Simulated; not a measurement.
# HfO2: a O vacancy, part 2 of 4

What does a O vacancy do to the electrons of HfO2? The defect is relaxed in a supercell and its densities are compared with the perfect crystal's.

DFT PBE, scalar-relativistic, plane waves, PAW. The steps go on from the part before.

**4. The neutral defect**

The input, input.yaml:

```yaml
crystal:
  lattice:
    - [-5.115, 5.115, 0.0]
    - [0.0, 5.115, 5.115]
    - [2.5575, 7.6725, -5.115]
  atoms:
    - { symbol: Hf, position: [-0.0097299213, 0.0154225442, 0.0040078468], spin: 0.2 }
    - { symbol: Hf, position: [0.6729062366, 0.3312768105, 0.322830388], spin: 0.2 }
    - { symbol: Hf, position: [0.3347299946, 0.6608771367, 0.6696988657] }
    - { symbol: Hf, position: [0.4982865615, 0.4996476325, -0.0003126906], spin: 0.2 }
    - { symbol: Hf, position: [0.1675981892, 0.8315093926, 0.333275814] }
    - { symbol: Hf, position: [0.8349257662, 0.1655177853, 0.6679837746] }
    - { symbol: Hf, position: [0.0023530151, 0.4996250267, -0.000331482], spin: 0.2 }
    - { symbol: Hf, position: [0.6674813318, 0.8314257764, 0.3333270993] }
    - { symbol: Hf, position: [0.3314947936, 0.1655689648, 0.6679835926] }
    - { symbol: Hf, position: [0.4998989455, -0.0061989072, 0.0064856861] }
    - { symbol: Hf, position: [0.1698020371, 0.3257980076, 0.3346402649] }
    - { symbol: Hf, position: [0.8349768355, 0.6678860118, 0.662090996] }
    - { symbol: O, position: [0.4637993835, 0.6354303862, 0.4371321255] }
    - { symbol: O, position: [0.1362911197, -0.0353619988, 0.7625044736] }
    - { symbol: O, position: [0.2799985878, 0.8670608396, 0.0700681046] }
    - { symbol: O, position: [0.9503177796, 0.1993386084, 0.4018417892] }
    - { symbol: O, position: [0.6188511942, 0.5328723183, 0.7342325652] }
    - { symbol: O, position: [0.7828452596, 0.8670069358, 0.0701163007] }
    - { symbol: O, position: [0.4485160891, 0.1992269804, 0.4018396827] }
    - { symbol: O, position: [0.1139613842, 0.5329795352, 0.7342088981] }
    - { symbol: O, position: [0.299649571, 0.3004522205, 0.1000485243] }
    - { symbol: O, position: [0.9718015292, 0.6332759518, 0.4228342489] }
    - { symbol: O, position: [0.6301605551, -0.0363895731, 0.7759496335] }
    - { symbol: O, position: [0.3826143263, -0.033518055, 0.2681763961] }
    - { symbol: O, position: [0.0481791946, 0.3050389643, 0.5985642296] }
    - { symbol: O, position: [0.7162433169, 0.6243089244, 0.9431222448] }
    - { symbol: O, position: [0.8531808453, 0.5292271287, 0.2317087035] }
    - { symbol: O, position: [0.5457898437, 0.8660084632, 0.5662548123] }
    - { symbol: O, position: [0.1823776121, 0.2004575772, 0.9034782264] }
    - { symbol: O, position: [0.3855861131, 0.5291913846, 0.2318250741] }
    - { symbol: O, position: [0.0218321813, 0.8659969805, 0.5661549767] }
    - { symbol: O, position: [0.7134566475, 0.2004395832, 0.9035279242] }
    - { symbol: O, position: [0.8788865459, -0.0207407191, 0.2629133599] }
    - { symbol: O, position: [0.5464276979, 0.2977503833, 0.6093101105] }
    - { symbol: O, position: [0.2200505783, 0.629457785, 0.9304011937] }
magnetization:
  spin_polarized: true
basis:
  ecutwfc: 420
  fft_grid_basis: typed
kpoints:
  mp_grid: { grid: [2, 2, 2] }
hamiltonian:
  xc: pbe
  pseudopotentials: { kind: paw }
scf:
  occupations: { method: gaussian, width: 0.05 }
output:
  forces: true
  stress: false
  eigenvalues: true
  bader: true
  write_density: true
  volumetric_format: npy
  populations: true
```

The run is started by

```
$ dft run input.yaml --threads 4 --pin off --max-ram 10240MiB --backend cpu --events-out ev --progress --plain --runs-dir out
```

Standard output:

```text
Warning: RAYON_NUM_THREADS=4 ignored (pool sized by the plan → 4); use --threads N
Engine: dft, aarch64-unknown-linux-gnu
Pseudopotentials: kind: paw
Pseudopotential: Hf, paw, valence charge 26, recommended cutoff 420 eV (normal), Hf.paw
Pseudopotential: O, paw, valence charge 6, recommended cutoff 420 eV (normal), O.paw
Functional definition: PBE
  parameter kappa = 0.804
  parameter beta = 0.06672455060314922
  exchange = pbe_x(kappa = kappa, mu = beta*pi^2/3)
  correlation = pbe_c(beta = beta)
Crystal: 35 atoms, lattice volume = 401.475 Å³
Basis set: ecut = 420 eV, 7857 PW (Γ), exchange–correlation on 100×100×128 points (8 copies of the dense FFT grid, shifted against one another)
Bands: 271, of which v1, the nominal top of the filled ones, is band 225 counted from 1 (224 counted from 0)
Symmetry: 1 space group operations
Space group: P1 (ITA 1), of the structure as read, at distance tolerance 7.4e-5 Å
Magnetic group: BNS 1.1 (UNI 1), of the structure as read, at distance tolerance 7.4e-5 Å
k-points: 8
Non-local potential: Hf, projectors of the file, l = 0: 3, l = 1: 2, l = 2: 2, l = 3: 3
Non-local potential: O, projectors of the file, l = 0: 2, l = 1: 2, l = 2: 1
PAW form: soft (Blöchl's): semilocal exchange-correlation on the pseudo side does not see the compensation charge
PAW one-centre angular grid: Hf, 590 points (default); XC on 64 Gauss nodes
PAW one-centre angular grid: O, 110 points (default); XC on 64 Gauss nodes
Initial density: superposition of atomic densities (chi_scale 0.1, normalization cell, long waves kept (reshape's long-wave potential 0.30 eV rms))
Starting moments: Σ|m| = 0.8 μB on 4 of 35 sites
Initial wavefunctions: pseudopotential atomic-orbital guess
Functional: x = pbe(κ = 0.804, μ = 0.2195149727645171), c = pbe(β = 0.06672455060314922)
SCF iter   1: F=—  HF=-201774.110130 eV  |F-HF|=—  |Δ(HF+E_count)|=         —  Δρ=4.20e-2 (↑4.11e-2 ↓4.20e-2)  dr2=2.58e1  dr2_m=1.65e-2  M=0.000 μB ∫|m|=0.112 μB  β_m=0.30  ethr=3.10e-3  ⟨swp⟩=5.1  Hψ=12969  notcnv=0  defer=163
Mixer restart at iter 1: flushing history
preconditioner: auto → Resta (q_TF=auto, 2.781 Å⁻¹)  ε∞=5.1  [insulator: Δε(μ)=1.642 eV  Ē_g=18.842 eV  σ=0.050 eV  W_gap=1.00  n_scr=148 (ndim 8)  ℏωp=38.3 eV  f_vac=0.002  D(μ)=0.00/eV (n_scr^D=0)  ε∞_Penn≈5.1]
spin=Collinear: Resta preconditioning applied to the charge; magnetization (m = ρ↑ − ρ↓) channel mixes plain (no charge-response kernel on spin).
SCF iter   2: F=—  HF=-201770.078142 eV  |F-HF|=—  |Δ(HF+E_count)|=    4.03e0  Δρ=2.75e-2 (↑2.68e-2 ↓2.75e-2)  dr2=1.15e1  dr2_m=8.25e-3  M=0.000 μB ∫|m|=0.088 μB  β_m=0.52  ethr=3.10e-3  ⟨swp⟩=3.0  Hψ=8485  notcnv=0  defer=651
SCF iter   3: F=—  HF=-201767.312645 eV  |F-HF|=—  |Δ(HF+E_count)|=    2.77e0  Δρ=1.04e-2 (↑1.02e-2 ↓1.04e-2)  dr2=1.80e0  dr2_m=5.34e-4  M=0.000 μB ∫|m|=0.046 μB  β_m=0.55  ethr=2.55e-3  ⟨swp⟩=2.1  Hψ=5884  notcnv=0  defer=651
SCF iter   4: F=—  HF=-201767.037348 eV  |F-HF|=—  |Δ(HF+E_count)|=   2.75e-1  Δρ=3.71e-3 (↑3.65e-3 ↓3.71e-3)  dr2=1.86e-1  dr2_m=6.94e-5  M=0.000 μB ∫|m|=0.009 μB  β_m=0.77  ethr=3.99e-4  ⟨swp⟩=2.9  Hψ=8747  notcnv=0  defer=638
SCF iter   5: F=—  HF=-201767.135902 eV  |F-HF|=—  |Δ(HF+E_count)|=   9.86e-2  Δρ=1.49e-3 (↑1.49e-3 ↓1.47e-3)  dr2=4.14e-2  dr2_m=1.87e-6  M=0.000 μB ∫|m|=0.002 μB  β_m=0.70  ethr=4.14e-5  ⟨swp⟩=2.0  Hψ=6898  notcnv=0  defer=638
SCF iter   6: F=—  HF=-201767.123408 eV  |F-HF|=—  |Δ(HF+E_count)|=   1.25e-2  Δρ=4.30e-4 (↑4.22e-4 ↓4.30e-4)  dr2=2.59e-3  dr2_m=2.30e-6  M=0.000 μB ∫|m|=0.002 μB  β_m=0.79  ethr=9.21e-6  ⟨swp⟩=2.0  Hψ=7936  notcnv=0  defer=638
SCF iter   7: F=—  HF=-201767.128936 eV  |F-HF|=—  |Δ(HF+E_count)|=   5.53e-3  Δρ=2.50e-4 (↑2.50e-4 ↓2.49e-4)  dr2=9.86e-4  dr2_m=4.53e-8  M=0.000 μB ∫|m|=0.000 μB  β_m=0.90  ethr=5.76e-7  ⟨swp⟩=2.0  Hψ=7936  notcnv=0  defer=638
SCF iter   8: F=—  HF=-201767.130257 eV  |F-HF|=—  |Δ(HF+E_count)|=   1.32e-3  Δρ=1.78e-4 (↑1.76e-4 ↓1.78e-4)  dr2=4.38e-4  dr2_m=8.04e-8  M=0.000 μB ∫|m|=0.000 μB  β_m=0.72  ethr=2.19e-7  ⟨swp⟩=2.9  Hψ=8049  notcnv=0  defer=638
SCF iter   9: F=—  HF=-201767.130070 eV  |F-HF|=—  |Δ(HF+E_count)|=   1.87e-4  Δρ=4.62e-5 (↑4.44e-5 ↓4.62e-5)  dr2=2.40e-5  dr2_m=3.32e-8  M=0.000 μB ∫|m|=0.000 μB  β_m=0.83  ethr=9.73e-8  ⟨swp⟩=2.4  Hψ=7894  notcnv=0  defer=638
SCF iter  10: F=—  HF=-201767.130219 eV  |F-HF|=—  |Δ(HF+E_count)|=   1.49e-4  Δρ=2.80e-5 (↑2.80e-5 ↓2.78e-5)  dr2=1.01e-5  dr2_m=9.16e-10  M=0.000 μB ∫|m|=0.000 μB  β_m=0.72  ethr=5.33e-9  ⟨swp⟩=2.0  Hψ=7936  notcnv=0  defer=638
SCF iter  11: F=—  HF=-201767.130220 eV  |F-HF|=—  |Δ(HF+E_count)|=   6.34e-7  Δρ=1.06e-5 (↑1.05e-5 ↓1.06e-5)  dr2=1.27e-6  dr2_m=5.94e-10  M=0.000 μB ∫|m|=0.000 μB  β_m=0.66  ethr=2.25e-9  ⟨swp⟩=2.0  Hψ=7824  notcnv=0  defer=638
SCF iter  12: F=—  HF=-201767.130221 eV  |F-HF|=—  |Δ(HF+E_count)|=   6.99e-7  Δρ=3.98e-6 (↑3.97e-6 ↓3.98e-6)  dr2=2.07e-7  dr2_m=1.65e-10  M=0.000 μB ∫|m|=0.000 μB  β_m=0.72  ethr=2.82e-10  ⟨swp⟩=2.0  Hψ=7904  notcnv=0  defer=638
SCF iter  13: F=-201767.130221 eV  HF=-201767.130221 eV  |F-HF|=1.47e-8  |Δ(HF+E_count)|=   2.26e-7  Δρ=1.04e-6 (↑1.02e-6 ↓1.04e-6)  dr2=2.11e-8  dr2_m=1.11e-11  M=0.000 μB ∫|m|=0.000 μB  ethr=2.22e-11  ⟨swp⟩=9.0  Hψ=20823  notcnv=0
SCF 1 converged in 13 iterations: F = -201767.130221 eV  dr2 = 2.11e-8
WARN: the starting moments were not kept: the SCF closed with an absolute magnetisation of 3.2e-6 μB, where they sum to 0.8 μB in size (4 sites). That is at most 0.1 of that sum. Measured as dr2_m measures the in/out step, that magnetisation stands 1.5e-13 eV from none, at or under the dr2_threshold of 1.0e-7 eV: it is no larger than a step whose dr2_m would equal this threshold. The system may hold no moment; this SCF shows only that its start led to no more than that. To try another start: raise the starting moments (crystal.atoms[].spin, magnetization.per_species, magnetization.initial_magnetization, or on a non-collinear deck that types none of these the spinor_matrix: blocks that start its atoms; where the total moment is fixed, keep their sum and leave initial_magnetization as it is; typed ones take the place of any that the run laid by itself, positive ones on a crystal's lanthanoids without a Hubbard term where scf.initial_density.shell_occupations: [] is typed) or, if the notice of its spin-set hold's release reads "site moments contracting" or "site moments show no strong build", lengthen the hold (scf.mixing.spin_hold: { on: { confirm: 4 } }). Each may lead to a state that holds a moment. A second SCF, from the converged charge density, with the starting moments and any scf.initial_density.shell_occupations laid on it anew, would have followed, and was not run: the deck does not ask for one (magnetization.retry_lost_moments is false, the default). To let it run, set magnetization.retry_lost_moments: true and run the deck again, where that key's refused combinations let it; where memory then withholds it, that run's warning says so.
SCF converged after 13 iterations
Magnetization: 0.0000 μB (225.0000 up, 225.0000 down)
Absolute magnetization: 0.0000 μB (∫|ρ↑−ρ↓|, with the PAW one-centre terms)
Spin contamination: 0.0000 ħ² per cell (⟨S²⟩ above its minimum at these occupations)
Per-site moments (μB) at R_I (Å): [(3.520126332408073e-8, 0.8691572396206378), (3.654388429906681e-8, 0.8719682186408279), (-9.775579209015714e-9, 0.8524596096858472), (2.4385351551156873e-8, 0.8437702695508628), (-1.1504476248940681e-8, 0.8564739840841978), (-4.939157584518572e-9, 0.8525831499054017), (3.033526662363949e-8, 0.8438715300707164), (-1.0769270379025688e-8, 0.8566735178383328), (-3.822426899339506e-9, 0.8524465738906553), (-1.5923315095977873e-8, 0.8461029581011211), (-1.0992618329585495e-8, 0.8482047385180793), (-1.6943167019523712e-9, 0.8583698934595765), (7.133545657862227e-9, 0.8524596096858472), (2.9327458903992854e-9, 0.8550967455119903), (9.89013507795335e-9, 0.851083146398237), (6.552483855001758e-9, 0.8483178719484449), (2.7426812627228128e-9, 0.8556796008881242), (1.4794628350819906e-9, 0.8508830674724571), (1.094577679740558e-9, 0.8482047385180793), (9.045512633351888e-9, 0.8557503055268695), (1.0604879110993711e-8, 0.8598182927964514), (-3.798789133610148e-9, 0.857446565745094), (-3.6358055570411242e-9, 0.8461029581011211), (6.230012288850721e-10, 0.8570422144932446), (-3.817481479785441e-9, 0.8620614174675251), (2.2266013669502306e-8, 0.8437702695508628), (7.99773413121859e-9, 0.8531974961083082), (6.778720357698805e-10, 0.8566735178383328), (1.1147677881702659e-8, 0.8508904917589404), (7.909875608761688e-9, 0.8534983211618123), (-7.935493217119056e-10, 0.8564739840841978), (1.1162753775933832e-8, 0.850908295494005), (5.47445827830636e-9, 0.8766164314669943), (7.2032626508259e-9, 0.8524465738906553), (1.8382620396099434e-8, 0.8509613241240032)]
Free energy (F): -201767.130221 eV
Harris-Foulkes:  -201767.130221 eV  (|F-HF|=1.47e-8)
Internal energy: -201767.130221 eV  (E = F + TS)
E sigma→0 (E₀):  -201767.130221 eV
Fermi energy:    18.238202 eV
--- Per-component energies (eV) ---
  E_band       = 258.122120
  E_kinetic    = 9083.241451
  E_local      = -70487.080737  (includes V_loc(G=0)·N_el)
  E_nonlocal   = -13814.771053
  E_hartree    = 32273.857393
  E_xc         = -5297.438652
  E_vxc        = -5360.849294  (∫ρ·V_xc dr)
  E_paw        = -86757.325295  (= ΣΔE_a)
  E_vpaw       = 16289.809193  (= ΣTr[D̂ρ^β])
  E_aug_tail   = 0.057217  (compensation charges beyond the density's cutoff)
  E_ewald      = -66767.670544
  E_smearing   = -0.000000  (= −TS)
  E_closure    = 0.000000  (closes the sum)
  Σ components = -201767.130221   (vs F -201767.130221, Δ=0.00e0)
--- Forces (eV/Å), atoms counted from 1 ---
  atom   1  Hf     0.00590101     0.00332655    -0.01867124
  atom   2  Hf    -0.02699975    -0.02210701     0.03090938
  atom   3  Hf    -0.00046225    -0.00108344     0.00347151
  atom   4  Hf    -0.01375692     0.02237654     0.00436562
  atom   5  Hf    -0.03062541    -0.01134758     0.01115321
  atom   6  Hf     0.00581432     0.00171569    -0.00206588
  atom   7  Hf     0.02214896    -0.01447180     0.00690232
  atom   8  Hf    -0.01301508    -0.03063651     0.01016010
  atom   9  Hf     0.00092003     0.00601038    -0.00421107
  atom  10  Hf     0.00314823     0.00104231    -0.01099982
  atom  11  Hf    -0.01526149    -0.01912268     0.01015348
  atom  12  Hf     0.00396582     0.00360873    -0.00266265
  atom  13  O      0.01091273     0.00634058    -0.00417632
  atom  14  O     -0.01382231    -0.01398775     0.02839253
  atom  15  O      0.00260834     0.00109554    -0.00003926
  atom  16  O     -0.00377000     0.00498493    -0.00494945
  atom  17  O     -0.00091970     0.00879987     0.00540215
  atom  18  O      0.00050197     0.00289328     0.00416459
  atom  19  O      0.00636503    -0.00438601    -0.00451449
  atom  20  O      0.00835342    -0.00120740     0.00363481
  atom  21  O     -0.00974797    -0.00852869     0.00789315
  atom  22  O      0.00593807     0.00621687    -0.01612720
  atom  23  O     -0.00689522    -0.00491690    -0.02681616
  atom  24  O      0.00097648     0.00137700     0.00346382
  atom  25  O      0.00606107     0.00645648    -0.00089353
  atom  26  O     -0.00372498    -0.00243418     0.01523875
  atom  27  O      0.00563208     0.01406067    -0.00902014
  atom  28  O      0.00715563     0.01567591    -0.00903026
  atom  29  O     -0.00938606    -0.00663843     0.00723103
  atom  30  O      0.01168462     0.00505904    -0.00373985
  atom  31  O      0.01659746     0.00815191    -0.00883283
  atom  32  O     -0.00738181    -0.01036115     0.00647437
  atom  33  O      0.00822322     0.00837915    -0.01171051
  atom  34  O      0.02401203     0.02381759    -0.01622487
  atom  35  O     -0.00114186    -0.00014840    -0.00429245
  max |Σ_I F_I| component: 3.28e-5 eV/Å
--- Band table (eV; the first three rows and the last of 16) ---
[... 4 lines left out ...]
--- Löwdin populations: 35 sites ---
  site symbol       q [e]    m [muB]
     0     Hf     24.7586     0.0000
     1     Hf     24.7590     0.0000
     2     Hf     24.5654    -0.0000
     3     Hf     24.6809     0.0000
     4     Hf     24.5449    -0.0000
     5     Hf     24.5479    -0.0000
     6     Hf     24.6808     0.0000
     7     Hf     24.5448    -0.0000
     8     Hf     24.5481    -0.0000
     9     Hf     24.5570    -0.0000
    10     Hf     24.5606    -0.0000
    11     Hf     24.5408    -0.0000
    12      O      6.6943     0.0000
    13      O      6.6943     0.0000
    14      O      6.6773     0.0000
    15      O      6.6755     0.0000
    16      O      6.6762     0.0000
    17      O      6.6771     0.0000
    18      O      6.6754     0.0000
    19      O      6.6763     0.0000
    20      O      6.6827     0.0000
    21      O      6.6812     0.0000
    22      O      6.6827     0.0000
    23      O      6.6700     0.0000
    24      O      6.6746     0.0000
    25      O      6.6639     0.0000
    26      O      6.6649     0.0000
    27      O      6.6744     0.0000
    28      O      6.6632     0.0000
    29      O      6.6651     0.0000
    30      O      6.6743     0.0000
    31      O      6.6633     0.0000
    32      O      6.6649     0.0000
    33      O      6.6811     0.0000
    34      O      6.6910     0.0000
  spilling = 0.002595 (of n_electrons = 450.000000)
--- Bader charges: 35 sites ---
  site symbol  charge [e]  shift [e]    m [muB]
     0     Hf      2.1828     0.0035     0.0000
     1     Hf      2.1989     0.0035     0.0000
     2     Hf      2.6535     0.0051     0.0000
     3     Hf      2.5511     0.0053     0.0000
     4     Hf      2.6649     0.0046     0.0000
     5     Hf      2.6610     0.0048     0.0000
     6     Hf      2.5514     0.0053     0.0000
     7     Hf      2.6651     0.0046     0.0000
     8     Hf      2.6609     0.0048     0.0000
     9     Hf      2.6502     0.0052     0.0000
    10     Hf      2.6511     0.0052     0.0000
    11     Hf      2.6683     0.0047     0.0000
    12      O     -1.3353     0.0021     0.0000
    13      O     -1.3374     0.0021     0.0000
    14      O     -1.3329     0.0024     0.0000
    15      O     -1.3293     0.0024     0.0000
    16      O     -1.3306     0.0025     0.0000
    17      O     -1.3328     0.0024     0.0000
    18      O     -1.3293     0.0024     0.0000
    19      O     -1.3306     0.0025     0.0000
    20      O     -1.3462     0.0024     0.0000
    21      O     -1.3386     0.0023     0.0000
    22      O     -1.3317     0.0024     0.0000
    23      O     -1.3349     0.0026     0.0000
    24      O     -1.3311     0.0025     0.0000
    25      O     -1.3454     0.0028     0.0000
    26      O     -1.3537     0.0026     0.0000
    27      O     -1.3306     0.0025     0.0000
    28      O     -1.3546     0.0026     0.0000
    29      O     -1.3540     0.0026     0.0000
    30      O     -1.3306     0.0025     0.0000
    31      O     -1.3547     0.0026     0.0000
    32      O     -1.3534     0.0023     0.0000
    33      O     -1.3229     0.0026     0.0000
    34      O     -1.3185     0.0026     0.0000
  estimated error of the sums over rays = 5.9e-4 e
```

It took 4 min on 4 threads of Arm Neoverse N1, shared host; peak memory 2.9 GiB.

Density of the defect cell less that of the perfect one in a lattice plane of the grid's cell (edges 7.23 and 9.57 Å, at 0.326 of the third edge), which holds Hf.

Ten even steps from ' ' (-6.44 e/Å³) to '@' (4.38 e/Å³):
```
********++++++++++++********++++++++
**********++++++++++**********++++++
++********++++++++++++********++++++
++++++++++++++++++++++++++++++++++++
++++++++++++++++++++++++++++++++++++
****++++++++++********++++++++++++**
##****++++++++****####**++++++++****
****++++++++++++++++++++++++++++++++
++====++++++++++++==--==++++++++++++
++++++++++++++++++++++++++++++++++++
++++++++++********++++++++++********
******************++++----++++******
********************++--::==++******
++++++++++++++++++++**##@@@@****++++
++++++++++++++++++++++**##%%****++++
++++++********++++++++++++++++++++++
++++++****##****++++++++++====++++++
++++++++++++++++++++++++++--  ..++++
++++++++++====++++++++++++==::..==++
++++++++++++++++++++++++++++++++++++
```
Columns run along the first of these edges and rows up along the second, over one cell in 18 and 20 even steps from the bottom left corner. Atoms in the plane (fractional): Hf at (0.67, 0.32), Hf at (0.17, 0.33).

(Continued in part 3 of 4.)
